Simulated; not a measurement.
**Excited configurations of Zr³⁺**

How tightly is the outer electron of Zr³⁺ held in higher orbitals? Ground state, ion and excited configurations are run in turn.

Program: a radial shooting solver on a logarithmic mesh, Libxc functionals. Level of theory: Dirac Kohn-Sham, BLYP, spin-unpolarised, spherical densities, finite nucleus; open shells fill j = l - 1/2 first. These are calculated values, not measurements, unless marked.

**Experimental background.**

From NIST: ionisation energy of Zr³⁺ 34.4184 eV.

How close the calculation comes is told below.

## 1. What is computed

- element: zirconium (Z = 40)
- charge: +3
- electrons: 37
- configuration: [Kr] 4d1
- nuclear rms radius: 4.2694 fm

In the logs a row gives level, spin channel, occupation and eigenvalue; Etot, Ekin, Encl (electron-nucleus), Eh (Hartree) and Exc are energies, all in hartree; err is the last residual, it the number of iterations.

## 2. Ground configuration: [Kr] 4d1

Settings of this run:

```text
Z 40
configuration [Kr] 4d1
relativity Dirac
functional b88,lyp
spin unpolarised
j_filling energy
nucleus finite rms 4.2694 fm
c 137.035999084
```

Standard output:

```text
1s1/2   1   2.0000        -655.90605777
2s1/2   1   2.0000         -91.74524463
2p1/2   1   2.0000         -84.08239423
2p3/2   1   4.0000         -80.92517814
3s1/2   1   2.0000         -15.87243434
3p1/2   1   2.0000         -13.02051331
3p3/2   1   4.0000         -12.51763194
3d3/2   1   4.0000          -7.48648577
3d5/2   1   6.0000          -7.39458178
4s1/2   1   2.0000          -2.98873448
4p1/2   1   2.0000          -2.21259838
4p3/2   1   4.0000          -2.14437916
4d3/2   1   1.0000          -1.03698469
4d5/2   1   0.0000          -1.03018932
Etot -3597.8619125039713
Ekin 3718.2825077978337
Encl -8644.821013600995
Eh 1442.5555632365167
Exc -113.87896993732735
err 1.7097056269033764e-09
it 16
```

The top filled level is 4d3/2, -28.218 eV.

From the orbitals of this run (lengths in bohr):

```csv
level,occupation,energy (eV),<r>,outermost maximum (interpolated),90 % within,nodes
3p3/2,4,-340.62,0.4655,0.405,0.705,1
3d3/2,4,-203.72,0.4504,0.346,0.725,0
3d5/2,6,-201.22,0.4539,0.348,0.730,0
4s1/2,2,-81.328,1.201,1.07,1.75,3
4p1/2,2,-60.208,1.323,1.15,1.96,2
4p3/2,4,-58.352,1.351,1.18,2.00,2
4d3/2,1,-28.218,1.845,1.50,2.85,1
4d5/2,0,-28.033,1.857,1.51,2.87,1
```

The radial density on a logarithmic grid:

```csv
r (bohr),4πr²ρ (e/bohr)
0.00165,1.738
0.00248,3.548
0.00370,6.916
0.00557,13.00
0.00837,22.69
0.0126,35.43
0.0188,46.92
0.0282,50.46
0.0425,44.60
0.0639,44.53
0.0953,58.25
0.143,56.61
0.215,37.91
0.324,44.09
0.487,35.91
0.727,12.95
1.09,9.219
1.64,4.876
2.47,0.7903
3.69,0.05313
```

## 3. The ion: [Kr]

Input: that of step 2 with these lines changed.

```diff
@@ -1,3 +1,3 @@
 Z 40
-configuration [Kr] 4d1
+configuration [Kr]
 relativity Dirac
```

Standard output:

```text
1s1/2   1   2.0000        -656.46119775
2s1/2   1   2.0000         -92.31024984
2p1/2   1   2.0000         -84.64671487
2p3/2   1   4.0000         -81.48964597
3s1/2   1   2.0000         -16.42709625
3p1/2   1   2.0000         -13.57527538
3p3/2   1   4.0000         -13.07206678
3d3/2   1   4.0000          -8.04219189
3d5/2   1   6.0000          -7.95016323
4s1/2   1   2.0000          -3.50384712
4p1/2   1   2.0000          -2.71540915
4p3/2   1   4.0000          -2.64428954
Etot -3596.6031060411456
Ekin 3717.0664248091807
Encl -8622.78942051598
Eh 1422.5413780322551
Exc -113.42148836660205
err 9.894650688610776e-10
it 16
```

E − E(step 2, ground configuration: [Kr] 4d1) = +34.254 eV. Highest occupied level: 4p3/2 at -71.955 eV.

## 4. Outer electron in 5d: [Kr] 5d1

Input: that of step 3 with these lines changed.

```diff
@@ -1,3 +1,3 @@
 Z 40
-configuration [Kr]
+configuration [Kr] 5d1
 relativity Dirac
```

Standard output:

```text
1s1/2   1   2.0000        -656.18406919
2s1/2   1   2.0000         -92.03132450
2p1/2   1   2.0000         -84.36786239
2p3/2   1   4.0000         -81.21077516
3s1/2   1   2.0000         -16.15131845
3p1/2   1   2.0000         -13.29947240
3p3/2   1   4.0000         -12.79636637
3d3/2   1   4.0000          -7.76618435
3d5/2   1   6.0000          -7.67419389
4s1/2   1   2.0000          -3.23792566
4p1/2   1   2.0000          -2.45176038
4p3/2   1   4.0000          -2.38118453
5d3/2   1   1.0000          -0.52482769
5d5/2   1   0.0000          -0.52314142
Etot -3597.212007291442
Ekin 3717.6706785626466
Encl -8633.838414695714
Eh 1432.5310945656638
Exc -113.57536572403833
err 1.1163102650865825e-09
it 19
```

E − E(step 2, ground configuration: [Kr] 4d1) = +17.685 eV. 5d3/2 is the highest filled level (-14.281 eV).

## 5. Outer electron in 5f: [Kr] 5f1

Input: that of step 4 with these lines changed.

```diff
@@ -1,3 +1,3 @@
 Z 40
-configuration [Kr] 5d1
+configuration [Kr] 5f1
 relativity Dirac
```

Standard output:

```text
1s1/2   1   2.0000        -656.27161091
2s1/2   1   2.0000         -92.11962722
2p1/2   1   2.0000         -84.45624868
2p3/2   1   4.0000         -81.29915013
3s1/2   1   2.0000         -16.23530984
3p1/2   1   2.0000         -13.38351371
3p3/2   1   4.0000         -12.88027493
3d3/2   1   4.0000          -7.85045872
3d5/2   1   6.0000          -7.75842030
4s1/2   1   2.0000          -3.31342208
4p1/2   1   2.0000          -2.52615557
4p3/2   1   4.0000          -2.45531080
5f5/2   1   1.0000          -0.31392133
5f7/2   1   0.0000          -0.31388180
Etot -3596.970932339879
Ekin 3717.4276728038512
Encl -8630.36165275311
Eh 1429.492200937476
Exc -113.52915332809567
err 2.9855396769541467e-09
it 26
```

Energy against step 2 (ground configuration: [Kr] 4d1): +24.245 eV. The top filled level is 5f5/2, -8.542 eV.

## 6. Outer electron in 6f: [Kr] 6f1

Input: that of step 5 with these lines changed.

```diff
@@ -1,3 +1,3 @@
 Z 40
-configuration [Kr] 5f1
+configuration [Kr] 6f1
 relativity Dirac
```

Standard output:

```text
1s1/2   1   2.0000        -656.33168473
2s1/2   1   2.0000         -92.18016278
2p1/2   1   2.0000         -84.51671519
2p3/2   1   4.0000         -81.35962972
3s1/2   1   2.0000         -16.29635906
3p1/2   1   2.0000         -13.44455370
3p3/2   1   4.0000         -12.94132982
3d3/2   1   4.0000          -7.91149272
3d5/2   1   6.0000          -7.81945919
4s1/2   1   2.0000          -3.37421165
4p1/2   1   2.0000          -2.58641084
4p3/2   1   4.0000          -2.51543920
6f5/2   1   1.0000          -0.22556484
6f7/2   1   0.0000          -0.22554006
Etot -3596.861526855273
Ekin 3717.3210151994176
Encl -8627.96351489173
Eh 1427.2766580490654
Exc -113.49568521202576
err 2.597787532819938e-09
it 30
```

E − E(step 2, ground configuration: [Kr] 4d1) = +27.222 eV. 6f5/2 is the highest filled level (-6.138 eV).

## 7. Outer electron in 7p: [Kr] 7p1

Input: that of step 6 with these lines changed.

```diff
@@ -1,3 +1,3 @@
 Z 40
-configuration [Kr] 6f1
+configuration [Kr] 7p1
 relativity Dirac
```

Standard output:

```text
1s1/2   1   2.0000        -656.32057997
2s1/2   1   2.0000         -92.17045376
2p1/2   1   2.0000         -84.50680053
2p3/2   1   4.0000         -81.34975417
3s1/2   1   2.0000         -16.28812051
3p1/2   1   2.0000         -13.43629303
3p3/2   1   4.0000         -12.93311416
3d3/2   1   4.0000          -7.90323370
3d5/2   1   6.0000          -7.81121525
4s1/2   1   2.0000          -3.36768996
4p1/2   1   2.0000          -2.57974608
4p3/2   1   4.0000          -2.50874029
7p1/2   1   1.0000          -0.29471032
7p3/2   1   0.0000          -0.29224578
Etot -3596.934814849006
Ekin 3717.3990569769
Encl -8628.417103322408
Eh 1427.583639370147
Exc -113.50040787364439
err 7.1970305617875e-09
it 26
```

Energy against step 2 (ground configuration: [Kr] 4d1): +25.228 eV. Highest occupied level: 7p1/2 at -8.019 eV.

## 8. Outer electron in 7f: [Kr] 7f1

Input: that of step 7 with these lines changed.

```diff
@@ -1,3 +1,3 @@
 Z 40
-configuration [Kr] 7p1
+configuration [Kr] 7f1
 relativity Dirac
```

Standard output:

```text
1s1/2   1   2.0000        -656.36707737
2s1/2   1   2.0000         -92.21577504
2p1/2   1   2.0000         -84.55229427
2p3/2   1   4.0000         -81.39521510
3s1/2   1   2.0000         -16.33221857
3p1/2   1   2.0000         -13.48040791
3p3/2   1   4.0000         -12.97719041
3d3/2   1   4.0000          -7.94734062
3d5/2   1   6.0000          -7.85530915
4s1/2   1   2.0000          -3.40975971
4p1/2   1   2.0000          -2.62171156
4p3/2   1   4.0000          -2.55068185
7f5/2   1   1.0000          -0.16890545
7f7/2   1   0.0000          -0.16888917
Etot -3596.794336155802
Ekin 3717.255084813579
Encl -8626.550212271866
Eh 1425.9775001287567
Exc -113.47670882627122
err 6.373393995260173e-09
it 37
```

E − E(step 2, ground configuration: [Kr] 4d1) = +29.050 eV. The top filled level is 7f5/2, -4.596 eV.

## 9. All runs together

```csv
outer orbital,excitation (eV),binding (eV),n*,quantum defect,<r> (bohr)
5d,17.685,16.569,3.625,1.375,4.315
5f,24.245,10.009,4.664,0.336,6.713
6f,27.222,7.032,5.564,0.436,10.34
7p,25.228,9.026,4.911,2.089,9.069
7f,29.050,5.204,6.468,0.532,14.63
```

What this shows: Binding is E(ion) − E, and n* = 4/√(2·binding) in atomic units. The Δ-SCF energy to the ion that was run is 34.254 eV (NIST's first ionisation energy, to the ion's ground state: 34.418 eV, measured). Mean quantum defects: d 1.38, f 0.43, p 2.09. They fall with l, since high-l orbitals stay out of the core. Self-interaction in the functional shifts them, so they are the method's values and not measured ones. Spin polarisation and multiplet splitting are left out, so open shells lie too high by an amount that depends on their filling.

Time and hardware: 7 timed runs behind this needed 0.11 to 0.24 s of wall time each (median 0.17 s), on one thread (processor not recorded).
